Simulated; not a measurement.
**KSrSbWO6: normal modes**

The task, for KSrSbWO6: relax the cell and compute the harmonic modes.

Program: an electronic-structure code. Level of theory: DFT PBEsol, scalar-relativistic, plane waves, PAW. These are calculated values, not measurements.

### 1 The system as given

It takes space group F-43m (No. 216, cubic). Conventional cell: a = 8.438 Å, b = 8.438 Å, c = 8.438 Å, α = 90.00°, β = 90.00°, γ = 90.00°. K (site symmetry -43m) is surrounded by 12 O at 2.99 Å. Sr (site symmetry -43m) has 12 O at 2.99 Å as nearest neighbours. Around Sb (site symmetry -43m) lie 6 O at 2.26 Å. W (site symmetry -43m) has 6 O at 1.96 Å as nearest neighbours. O (site symmetry 2mm) has 1 W at 1.96 Å and 1 Sb at 2.26 Å as nearest neighbours.

Structure file:

```xyz
10
Lattice="0.0000 4.2190 4.2190 4.2190 0.0000 4.2190 4.2190 4.2190 0.0000" Properties=species:S:1:pos:R:3 pbc="T T T"
K     6.3285    6.3285    6.3285
Sr    2.1095    2.1095    2.1095
Sb    0.0000    0.0000    0.0000
W     4.2190    4.2190    4.2190
O     2.2638    4.2190    4.2190
O     6.1742    4.2190    4.2190
O     4.2190    4.2190    6.1742
O     4.2190    4.2190    2.2638
O     4.2190    2.2638    4.2190
O     4.2190    6.1742    4.2190
```

The structure comes from the Materials Project (structure only).

### 2 Probe: one point at the start

input.yaml

```yaml
crystal:
  lattice:
    - [0.0, 4.21898354, 4.21898354]
    - [4.21898354, 0.0, 4.21898354]
    - [4.21898354, 4.21898354, 0.0]
  atoms:
    - { symbol: K, position: [0.75, 0.75, 0.75] }
    - { symbol: Sr, position: [0.25, 0.25, 0.25] }
    - { symbol: Sb, position: [0.0, 0.0, 0.0] }
    - { symbol: W, position: [0.5, 0.5, 0.5] }
    - { symbol: O, position: [0.73171645, 0.26828355, 0.26828355] }
    - { symbol: O, position: [0.26828355, 0.73171645, 0.73171645] }
    - { symbol: O, position: [0.73171645, 0.73171645, 0.26828355] }
    - { symbol: O, position: [0.26828355, 0.26828355, 0.73171645] }
    - { symbol: O, position: [0.26828355, 0.73171645, 0.26828355] }
    - { symbol: O, position: [0.73171645, 0.26828355, 0.73171645] }
basis:
  ecutwfc: 420
kpoints:
  mp_grid: { grid: [4, 4, 4] }
hamiltonian:
  xc: pbesol
scf:
  occupations: { method: gaussian, width: 0.1 }
output:
  forces: true
  stress: true
  eigenvalues: true
```

Launch:

```console
dft run input.yaml --threads 2 --pin off --max-ram 5120MiB --backend cpu --events-out ev --progress --plain --runs-dir out
```

The program printed (excerpt; [...] marks lines left out):

```text
[...]
SCF converged after 8 iterations
Free energy (F): -25043.299124 eV
[...]
E sigma→0 (E₀):  -25043.299124 eV
Fermi energy:    9.838663 eV
[...]
--- Forces (eV/Å), atoms counted from 1 ---
  atom   1  K     -0.00000000     0.00000000     0.00000000
  atom   2  Sr    -0.00000000     0.00000000     0.00000000
  atom   3  Sb     0.00000000    -0.00000000     0.00000000
  atom   4  W     -0.00000000     0.00000000     0.00000000
  atom   5  O      0.80954722    -0.00000000    -0.00000000
  atom   6  O     -0.80954722    -0.00000000    -0.00000000
  atom   7  O      0.00000000    -0.00000000    -0.80954722
  atom   8  O     -0.00000000     0.00000000     0.80954722
[...]
--- Stress (GPa, compression-positive) ---
       -6.779156      -0.000000      -0.000000
       -0.000000      -6.779156       0.000000
       -0.000000       0.000000      -6.779156
  P = ⅓ Tr σ = -6.7792 GPa (-67.792 kbar)
--- Band table (eV; the first three rows and the last of 8) ---
[...]
```

It took 3.3 s on 2 threads of Arm Neoverse V2, shared host; peak memory 0.43 GiB.

From the probe: pressure -6.8 GPa, largest force 0.81 eV/Å, gap on this mesh 0.86 eV. With stress or forces this large, a rough relaxation on a coarse mesh goes ahead of the careful one.

### 3 A loose first relaxation

input.yaml, as its differences from that of step 2:

```diff
@@ -28 +28,6 @@
   eigenvalues: true
+relax:
+  adjacent_minimum: "off"
+  f_tol: 0.05
+  max_steps: 80
+  cell: { stress_tol: 0.5 }
```

Launch:

```console
dft run input.yaml --threads 2 --pin off --max-ram 5120MiB --backend cpu --events-out ev --progress --plain --runs-dir out
```

The program printed:

```text
Warning: RAYON_NUM_THREADS=2 ignored (pool sized by the plan → 2); use --threads N
Engine: dft, aarch64-unknown-linux-gnu
Pseudopotentials: kind: paw
Pseudopotential: K, paw, valence charge 9, recommended cutoff 420 eV (normal), K.paw
Pseudopotential: Sr, paw, valence charge 10, recommended cutoff 420 eV (normal), Sr.paw
Pseudopotential: Sb, paw, valence charge 15, recommended cutoff 420 eV (normal), Sb.paw
Pseudopotential: W, paw, valence charge 14, recommended cutoff 420 eV (normal), W.paw
Pseudopotential: O, paw, valence charge 6, recommended cutoff 420 eV (normal), O.paw
Functional definition: PBEsol
  exchange = pbesol_x
  correlation = pbesol_c
Crystal: 10 atoms, lattice volume = 150.194 Å³
Basis set: ecut = 420 eV, 2891 PW (Γ), exchange–correlation on 80×80×80 points (8 copies of the dense FFT grid, shifted against one another)
Bands: 52, of which v1, the nominal top of the filled ones, is band 42 counted from 1 (41 counted from 0)
Symmetry: 24 space group operations
Space group: F-43m (ITA 216), of the structure as read, at distance tolerance 5.3e-5 Å
k-points: 8 of 64 (time reversal used)
Non-local potential: K, projectors of the file, l = 0: 3, l = 1: 2, l = 2: 2
Non-local potential: Sr, projectors of the file, l = 0: 3, l = 1: 2, l = 2: 2
Non-local potential: Sb, projectors of the file, l = 0: 2, l = 1: 2, l = 2: 2, l = 3: 2
Non-local potential: W, projectors of the file, l = 0: 3, l = 1: 2, l = 2: 2, l = 3: 1
Non-local potential: O, projectors of the file, l = 0: 2, l = 1: 2, l = 2: 1
PAW form: soft (Blöchl's): semilocal exchange-correlation on the pseudo side does not see the compensation charge
PAW frozen core: K, regenerated for the run's functional, and the local potential with it (the file was generated under x = pbe(κ = 0.804, μ = 0.2195149727645171), c = pbe(β = 0.06672455060314922))
PAW frozen core: Sr, regenerated for the run's functional, and the local potential with it (the file was generated under x = pbe(κ = 0.804, μ = 0.2195149727645171), c = pbe(β = 0.06672455060314922))
PAW frozen core: Sb, regenerated for the run's functional, and the local potential with it (the file was generated under x = pbe(κ = 0.804, μ = 0.2195149727645171), c = pbe(β = 0.06672455060314922))
PAW frozen core: W, regenerated for the run's functional, and the local potential with it (the file was generated under x = pbe(κ = 0.804, μ = 0.2195149727645171), c = pbe(β = 0.06672455060314922))
PAW frozen core: O, regenerated for the run's functional, and the local potential with it (the file was generated under x = pbe(κ = 0.804, μ = 0.2195149727645171), c = pbe(β = 0.06672455060314922))
PAW one-centre angular grid: K, 110 points (default); XC on 64 Gauss nodes
PAW one-centre angular grid: Sr, 110 points (default); XC on 64 Gauss nodes
PAW one-centre angular grid: Sb, 590 points (default); XC on 64 Gauss nodes
PAW one-centre angular grid: W, 590 points (default); XC on 64 Gauss nodes
PAW one-centre angular grid: O, 110 points (default); XC on 64 Gauss nodes
Initial density: superposition of atomic densities (neutral atoms: chi_scale 0, normalization atom), corrected by the library's trained network
Initial wavefunctions: pseudopotential atomic-orbital guess
Functional: x = pbesol(κ = 0.804, μ = 0.12345679012345678), c = pbesol(β = 0.046)
SCF iter   1: F=—  HF=-25043.358222 eV  |F-HF|=—  |Δ(HF+E_count)|=         —  Δρ=1.24e-2  dr2=2.12e-1  ethr=1.77e-3  ⟨swp⟩=8.2  Hψ=1957  notcnv=0  defer=1
preconditioner: auto → Resta (q_TF=auto, 2.476 Å⁻¹)  ε∞=4.6  [insulator: Δε(μ)=0.856 eV  Ē_g=12.556 eV  σ=0.100 eV  W_gap=1.00  n_scr=50 (ndim 8)  ℏωp=23.9 eV  f_vac=0.021  D(μ)=0.00/eV (n_scr^D=0)  ε∞_Penn≈4.6]
SCF iter   2: F=—  HF=-25043.303643 eV  |F-HF|=—  |Δ(HF+E_count)|=   5.46e-2  Δρ=3.54e-3  dr2=2.33e-2  ethr=2.52e-4  ⟨swp⟩=2.0  Hψ=686  notcnv=0  defer=22
SCF iter   3: F=—  HF=-25043.299774 eV  |F-HF|=—  |Δ(HF+E_count)|=   3.87e-3  Δρ=1.62e-3  dr2=3.55e-3  ethr=2.78e-5  ⟨swp⟩=2.0  Hψ=544  notcnv=0  defer=22
SCF iter   4: F=—  HF=-25043.299147 eV  |F-HF|=—  |Δ(HF+E_count)|=   6.27e-4  Δρ=6.72e-4  dr2=4.04e-4  ethr=4.22e-6  ⟨swp⟩=2.0  Hψ=523  notcnv=0  defer=22
SCF iter   5: F=—  HF=-25043.299132 eV  |F-HF|=—  |Δ(HF+E_count)|=   1.49e-5  Δρ=1.09e-4  dr2=3.27e-5  ethr=4.80e-7  ⟨swp⟩=2.0  Hψ=570  notcnv=0  defer=22
SCF iter   6: F=—  HF=-25043.299125 eV  |F-HF|=—  |Δ(HF+E_count)|=   7.63e-6  Δρ=3.82e-5  dr2=3.65e-6  ethr=3.89e-8  ⟨swp⟩=2.0  Hψ=596  notcnv=0  defer=22
SCF iter   7: F=—  HF=-25043.299124 eV  |F-HF|=—  |Δ(HF+E_count)|=   1.15e-6  Δρ=7.64e-6  dr2=1.54e-7  ethr=4.35e-9  ⟨swp⟩=2.0  Hψ=576  notcnv=0  defer=22
SCF iter   8: F=-25043.299124 eV  HF=-25043.299124 eV  |F-HF|=7.99e-9  |Δ(HF+E_count)|=   1.77e-8  Δρ=2.54e-6  dr2=1.26e-8  ethr=1.19e-10  ⟨swp⟩=12.1  Hψ=2014  notcnv=0
SCF 1 converged in 8 iterations: F = -25043.299124 eV  dr2 = 1.26e-8
relax step   1: F+E_penalty+E_count = -25043.29912367 eV  Δ(F+E_penalty+E_count) = +0.000e0 eV  max|allowed force component| = 8.095e-1 eV/Å  Δτ_max = 0.0000 Å  P = -6.779 GPa  Ω = 150.194 Å³  (8 SCF iters, dr2 threshold 1.00e-7 eV, accepted)
Crystal: 10 atoms, lattice volume = 141.434 Å³
Basis set: ecut = 420 eV, 2733 PW (Γ), exchange–correlation on 80×80×80 points (8 copies of the dense FFT grid, shifted against one another)
Initial density: handed on by an earlier stage of this run
Initial wavefunctions: those handed on with the density
iter 1 solved again at ethr=8.00e-5 eV; its pass at ethr=3.10e-3 eV (dr2=6.72e-2 eV) is discarded
SCF iter   1: F=—  HF=-25043.482609 eV  |F-HF|=—  |Δ(HF+E_count)|=         —  Δρ=7.68e-3  dr2=6.70e-2  ethr=8.00e-5  ⟨swp⟩=1.1  Hψ=2235  notcnv=0
preconditioner: auto → Resta (q_TF=auto, 2.501 Å⁻¹)  ε∞=4.5  [insulator: Δε(μ)=0.775 eV  Ē_g=13.056 eV  σ=0.100 eV  W_gap=1.00  n_scr=26 (ndim 8)  ℏωp=24.6 eV  f_vac=0.012  D(μ)=0.00/eV (n_scr^D=0)  ε∞_Penn≈4.5]
SCF iter   2: F=—  HF=-25043.468664 eV  |F-HF|=—  |Δ(HF+E_count)|=   1.39e-2  Δρ=2.80e-3  dr2=9.57e-3  ethr=7.97e-5  ⟨swp⟩=2.0  Hψ=681  notcnv=0
SCF iter   3: F=—  HF=-25043.466962 eV  |F-HF|=—  |Δ(HF+E_count)|=   1.70e-3  Δρ=1.45e-3  dr2=2.63e-3  ethr=1.14e-5  ⟨swp⟩=2.0  Hψ=552  notcnv=0
SCF iter   4: F=—  HF=-25043.466550 eV  |F-HF|=—  |Δ(HF+E_count)|=   4.12e-4  Δρ=5.34e-4  dr2=4.12e-4  ethr=3.13e-6  ⟨swp⟩=2.2  Hψ=743  notcnv=0
SCF iter   5: F=—  HF=-25043.466519 eV  |F-HF|=—  |Δ(HF+E_count)|=   3.16e-5  Δρ=9.79e-5  dr2=2.32e-5  ethr=4.91e-7  ⟨swp⟩=2.6  Hψ=818  notcnv=0
SCF iter   6: F=—  HF=-25043.466520 eV  |F-HF|=—  |Δ(HF+E_count)|=   1.44e-6  Δρ=1.85e-5  dr2=1.42e-6  ethr=2.76e-8  ⟨swp⟩=2.0  Hψ=619  notcnv=0
SCF iter   7: F=-25043.466520 eV  HF=-25043.466520 eV  |F-HF|=8.95e-8  |Δ(HF+E_count)|=   1.03e-7  Δρ=8.30e-6  dr2=1.37e-7  ethr=1.19e-9  ⟨swp⟩=8.4  Hψ=1834  notcnv=0
SCF 2 converged in 7 iterations: F = -25043.466520 eV  dr2 = 1.37e-7
relax step   2: F+E_penalty+E_count = -25043.46651994 eV  Δ(F+E_penalty+E_count) = -1.674e-1 eV  max|allowed force component| = 5.203e-2 eV/Å  Δτ_max = 0.0042 Å  P = +2.636 GPa  Ω = 141.434 Å³  energy of the carried Pulay correction = +2.918e-2 eV  (7 SCF iters, dr2 threshold 1.00e-6 eV, accepted)
Crystal: 10 atoms, lattice volume = 144.184 Å³
Basis set: ecut = 420 eV, 2741 PW (Γ), exchange–correlation on 80×80×80 points (8 copies of the dense FFT grid, shifted against one another)
iter 1 solved again at ethr=8.73e-6 eV; its pass at ethr=3.10e-3 eV (dr2=7.34e-3 eV) is discarded
SCF iter   1: F=—  HF=-25043.481196 eV  |F-HF|=—  |Δ(HF+E_count)|=         —  Δρ=2.19e-3  dr2=7.34e-3  ethr=8.73e-6  ⟨swp⟩=1.1  Hψ=2176  notcnv=0
preconditioner: auto → Resta (q_TF=auto, 2.493 Å⁻¹)  ε∞=4.6  [insulator: Δε(μ)=0.793 eV  Ē_g=12.907 eV  σ=0.100 eV  W_gap=1.00  n_scr=26 (ndim 8)  ℏωp=24.3 eV  f_vac=0.017  D(μ)=0.00/eV (n_scr^D=0)  ε∞_Penn≈4.6]
SCF iter   2: F=—  HF=-25043.479793 eV  |F-HF|=—  |Δ(HF+E_count)|=   1.40e-3  Δρ=8.79e-4  dr2=1.04e-3  ethr=8.73e-6  ⟨swp⟩=2.0  Hψ=597  notcnv=0
SCF iter   3: F=—  HF=-25043.479602 eV  |F-HF|=—  |Δ(HF+E_count)|=   1.91e-4  Δρ=4.61e-4  dr2=3.10e-4  ethr=1.23e-6  ⟨swp⟩=2.0  Hψ=563  notcnv=0
SCF iter   4: F=—  HF=-25043.479579 eV  |F-HF|=—  |Δ(HF+E_count)|=   2.34e-5  Δρ=2.00e-4  dr2=7.48e-5  ethr=3.69e-7  ⟨swp⟩=2.1  Hψ=664  notcnv=0
SCF iter   5: F=—  HF=-25043.479566 eV  |F-HF|=—  |Δ(HF+E_count)|=   1.32e-5  Δρ=4.97e-5  dr2=4.66e-6  ethr=8.91e-8  ⟨swp⟩=2.0  Hψ=687  notcnv=0
SCF iter   6: F=-25043.479565 eV  HF=-25043.479565 eV  |F-HF|=5.13e-8  |Δ(HF+E_count)|=   2.20e-7  Δρ=7.79e-6  dr2=2.15e-7  ethr=1.19e-9  ⟨swp⟩=9.0  Hψ=2022  notcnv=0
SCF 3 converged in 6 iterations: F = -25043.479565 eV  dr2 = 2.15e-7
relax step   3: F+E_penalty+E_count = -25043.47956532 eV  Δ(F+E_penalty+E_count) = -1.305e-2 eV  max|allowed force component| = 4.175e-2 eV/Å  Δτ_max = 0.0056 Å  P = -0.157 GPa  Ω = 144.184 Å³  energy of the carried Pulay correction = +1.983e-2 eV  (6 SCF iters, dr2 threshold 1.00e-6 eV, accepted)
Initial wavefunctions: pseudopotential atomic-orbital guess (no wavefunctions were taken with the density)
iter 1 solved again at ethr=2.56e-6 eV; its pass at ethr=3.10e-3 eV (dr2=2.15e-3 eV) is discarded
SCF iter   1: F=—  HF=-25043.462188 eV  |F-HF|=—  |Δ(HF+E_count)|=         —  Δρ=3.02e-4  dr2=1.92e-5  ethr=2.56e-6  ⟨swp⟩=3.0  Hψ=2864  notcnv=0
eigensolver tolerance schedule: the retry pair's looser diagonalisation over-reported the residual by 111.17 of it (diagonalisation noise at 0.10 of the residual, at the tolerance the schedule requests for it); recorded, not acted on — ethr = c·dr2/N_el stays at c = 1.0e-1
preconditioner: auto → Resta (q_TF=auto, 2.493 Å⁻¹)  ε∞=4.6  [insulator: Δε(μ)=0.829 eV  Ē_g=12.912 eV  σ=0.100 eV  W_gap=1.00  n_scr=26 (ndim 8)  ℏωp=24.3 eV  f_vac=0.016  D(μ)=0.00/eV (n_scr^D=0)  ε∞_Penn≈4.6]
SCF iter   2: F=—  HF=-25043.462223 eV  |F-HF|=—  |Δ(HF+E_count)|=   3.55e-5  Δρ=1.46e-4  dr2=6.16e-6  ethr=2.28e-8  ⟨swp⟩=2.4  Hψ=678  notcnv=0
SCF iter   3: F=—  HF=-25043.462244 eV  |F-HF|=—  |Δ(HF+E_count)|=   2.08e-5  Δρ=6.19e-5  dr2=1.03e-6  ethr=7.34e-9  ⟨swp⟩=2.0  Hψ=542  notcnv=0
SCF iter   4: F=—  HF=-25043.462245 eV  |F-HF|=—  |Δ(HF+E_count)|=   1.14e-6  Δρ=4.97e-6  dr2=2.34e-8  ethr=1.22e-9  ⟨swp⟩=2.0  Hψ=664  notcnv=0
SCF iter   5: F=-25043.462245 eV  HF=-25043.462245 eV  |F-HF|=1.50e-9  |Δ(HF+E_count)|=   7.10e-9  Δρ=1.25e-6  dr2=4.51e-9  ethr=1.19e-11  ⟨swp⟩=8.0  Hψ=1810  notcnv=0
SCF 4 converged in 5 iterations: F = -25043.462245 eV  dr2 = 4.51e-9
relax step   4: F+E_penalty+E_count = -25043.46224511 eV  Δ(F+E_penalty+E_count) = +1.732e-2 eV  max|allowed force component| = 4.201e-2 eV/Å  Δτ_max = 0.0000 Å  P = -0.359 GPa  Ω = 144.184 Å³  stress off target by 3.59e-1 GPa  SCF on the basis re-selected at this cell (its energy is not comparable with the rows above)  (5 SCF iters)
basis re-selected at this cell: Δ(F+E_penalty+E_count) = +1.732e-2 eV, ΔP = -0.202 GPa vs the last step (what re-selecting the basis moved, of the pressure what is left beyond the Pulay correction that the steps carried, after the strain that the cell walked since its last selection, with what the two solves' SCF thresholds leave and, on support functions, any second-order correction that the steps lacked; it is no measure of the basis error at this ecutwfc). This SCF's stress stands 3.59e-1 GPa from its target on what of the cell is left free (relax.cell.stress_tol is 5.00e-1 GPa) and its largest allowed force component is 4.20e-2 eV/Å (relax.f_tol is 5.00e-2 eV/Å): within both
SCF converged after 5 iterations
Free energy (F): -25043.462245 eV
Harris-Foulkes:  -25043.462245 eV  (|F-HF|=1.50e-9)
Internal energy: -25043.462245 eV  (E = F + TS)
E sigma→0 (E₀):  -25043.462245 eV
Fermi energy:    10.598775 eV
--- Per-component energies (eV) ---
  E_band       = -553.358805
  E_kinetic    = 2201.195614
  E_local      = -5894.475818  (includes V_loc(G=0)·N_el)
  E_nonlocal   = 868.425353
  E_hartree    = 2195.691508
  E_xc         = -1145.927295
  E_vxc        = -1222.302357  (∫ρ·V_xc dr)
  E_paw        = -17250.511364  (= ΣΔE_a)
  E_vpaw       = -897.599357  (= ΣTr[D̂ρ^β])
  E_aug_tail   = 0.014492  (compensation charges beyond the density's cutoff)
  E_ewald      = -6018.882344
  E_core_change = 1.007609  (= ΣΔE_core)
  E_smearing   = -0.000000  (= −TS)
  E_closure    = 0.000000  (closes the sum)
  Σ components = -25043.462245   (vs F -25043.462245, Δ=0.00e0)
--- Forces (eV/Å), atoms counted from 1 ---
  atom   1  K     -0.00000000     0.00000000     0.00000000
  atom   2  Sr     0.00000000     0.00000000     0.00000000
  atom   3  Sb    -0.00000000    -0.00000000    -0.00000000
  atom   4  W      0.00000000     0.00000000     0.00000000
  atom   5  O      0.04201074     0.00000000    -0.00000000
  atom   6  O     -0.04201074     0.00000000     0.00000000
  atom   7  O      0.00000000     0.00000000    -0.04201074
  atom   8  O     -0.00000000     0.00000000     0.04201074
  atom   9  O     -0.00000000     0.04201074     0.00000000
  atom  10  O      0.00000000    -0.04201074     0.00000000
  max |Σ_I F_I| component: 4.16e-17 eV/Å
--- Stress (GPa, compression-positive) ---
       -0.358630      -0.000000      -0.000000
       -0.000000      -0.358630       0.000000
       -0.000000       0.000000      -0.358630
  P = ⅓ Tr σ = -0.3586 GPa (-3.586 kbar)
--- Band table (eV; the first three rows and the last of 8) ---
  k-point 0: bands = ["-66.1615", "-30.4383", "-30.4383", "-30.4383", "-25.5194", "-19.4005", "-19.3502", "-19.3502", "-19.3227", "-19.3227", "-19.3227", "-9.4989", "-8.4058", "-8.4058", "-7.9786", "-7.9786", "-7.9786", "-7.5500", "-7.5500", "-7.5500", "-3.0860", "-3.0860", "-3.0860", "-0.4745", "3.7796", "3.7796", "4.0002", "4.0002", "4.0002", "4.3123", "4.3123", "4.3123", "6.9756", "6.9756", "6.9756", "7.1359", "7.1359", "7.1359", "8.0271", "8.0271", "8.0271", "8.4183", "11.2457", "11.2457", "11.2457", "13.3287", "13.3287", "13.3287", "13.5729", "13.8212", "13.8212", "15.9914"]
  k-point 1: bands = ["-66.1615", "-30.4384", "-30.4383", "-30.4383", "-25.5191", "-19.4018", "-19.3501", "-19.3501", "-19.3227", "-19.3227", "-19.3205", "-9.4121", "-8.5458", "-8.5458", "-8.3228", "-7.9089", "-7.9089", "-7.4479", "-7.4479", "-7.3522", "-3.0651", "-3.0651", "-3.0105", "-0.0375", "3.0232", "3.0232", "3.4793", "4.0869", "4.0869", "4.1174", "5.2758", "5.2758", "6.2487", "6.6220", "6.6220", "7.0797", "7.1488", "7.1488", "7.7446", "7.7446", "7.8977", "9.4069", "11.2046", "11.4288", "11.4288", "13.2996", "13.2996", "13.4989", "14.3251", "14.3251", "14.5267", "15.6443"]
  k-point 2: bands = ["-66.1615", "-30.4385", "-30.4383", "-30.4383", "-25.5187", "-19.4029", "-19.3499", "-19.3499", "-19.3227", "-19.3227", "-19.3183", "-9.2630", "-8.6510", "-8.6464", "-8.6464", "-7.8756", "-7.8756", "-7.3485", "-7.3485", "-7.2266", "-3.0437", "-3.0437", "-2.9342", "0.5478", "2.6577", "2.6577", "2.7456", "4.0946", "4.1710", "4.1710", "5.6056", "5.9113", "5.9113", "6.3511", "6.3511", "7.1763", "7.1763", "7.2333", "7.3759", "7.3759", "7.7195", "10.1841", "11.0135", "11.4852", "11.4852", "13.2811", "13.2811", "13.9869", "14.8532", "14.8532", "14.9730", "15.6885"]
  k-point 7: bands = ["-66.1615", "-30.4385", "-30.4384", "-30.4384", "-25.5185", "-19.4037", "-19.3504", "-19.3500", "-19.3226", "-19.3225", "-19.3171", "-9.2063", "-9.0491", "-8.5150", "-8.2549", "-8.0267", "-8.0217", "-7.3238", "-7.2409", "-7.2298", "-2.9986", "-2.9739", "-2.9679", "-0.1603", "2.7144", "3.7719", "3.8323", "4.1037", "4.3151", "4.7593", "4.7764", "5.1523", "6.0684", "6.1011", "6.4358", "6.5508", "6.5616", "6.6697", "7.0918", "7.5700", "7.6725", "8.8836", "11.5344", "11.5666", "12.1653", "13.2599", "14.5571", "14.5717", "15.1941", "15.2091", "15.3012", "15.5039"]
--- Relaxed structure (3 steps of the walk, 3 accepted, 1 SCFs on fresh bases) ---
  F+E_penalty+E_count = -25043.46224511 eV   max|allowed force component| = 4.201e-2 eV/Å   (the final SCF, on the basis selected at the relaxed cell)
  cell:  # Å, volume = 144.1836 Å³
    - [2.9043620587504864e-33, 4.161935005674962, 4.161935005674962]
    - [4.161935005674962, 5.9106315581588834e-33, 4.161935005674962]
    - [4.161935005674962, 4.161935005674962, 6.57302992243531e-33]
  atoms:
    - { symbol: K, position: [0.7499999999999999, 0.7499999999999999, 0.7499999999999999] }
    - { symbol: Sr, position: [0.24999999999999997, 0.24999999999999997, 0.24999999999999997] }
    - { symbol: Sb, position: [3.0513952556385268e-33, -2.0558547568746153e-20, -1.9560225997682864e-33] }
    - { symbol: W, position: [0.49999999999999994, 0.49999999999999994, 0.49999999999999994] }
    - { symbol: O, position: [0.7305562619189001, 0.2694437380810997, 0.2694437380810997] }
    - { symbol: O, position: [0.26944373808109967, 0.7305562619189002, 0.7305562619189001] }
    - { symbol: O, position: [0.7305562619189002, 0.7305562619189002, 0.26944373808109967] }
    - { symbol: O, position: [0.2694437380810997, 0.2694437380810997, 0.7305562619189001] }
    - { symbol: O, position: [0.2694437380810997, 0.7305562619189001, 0.2694437380810997] }
    - { symbol: O, position: [0.7305562619189002, 0.26944373808109967, 0.7305562619189001] }
```

Run time: 14 s. Hardware: 2 threads of Arm Neoverse V2, shared host; peak memory 0.45 GiB.

Relaxation path:

```csv
step,energy from step 1 (eV/cell),largest force component (eV/Å),pressure (GPa),volume (Å³)
1,0.0000,0.8095,-6.78,150.19
2,-0.1674,0.0520,2.64,141.43
3,-0.1804,0.0418,-0.16,144.18
4,-0.1631,0.0420,-0.36,144.18
```

Step 1 is the start. Step 4 repeats the geometry before it on a plane-wave basis chosen anew for that cell, so its energy need not be comparable with the rows above.

Lengths and angles in the start's conventional setting:

|  | before | after | change |
| --- | --- | --- | --- |
| a (Å) | 8.438 | 8.324 | -1.4 % |
| b (Å) | 8.438 | 8.324 | -1.4 % |
| c (Å) | 8.438 | 8.324 | -1.4 % |
| volume (Å³/atom) | 15.02 | 14.42 | -4.0 % |
| shortest distance (Å) | 1.955 | 1.919 | -1.8 % |
| space group (0.01 Å) | F-43m | F-43m | same |

Forces and stress were held to the start's 24 operations: a distortion of lower symmetry was not tested.

(Part 1 of 3 ends here.)
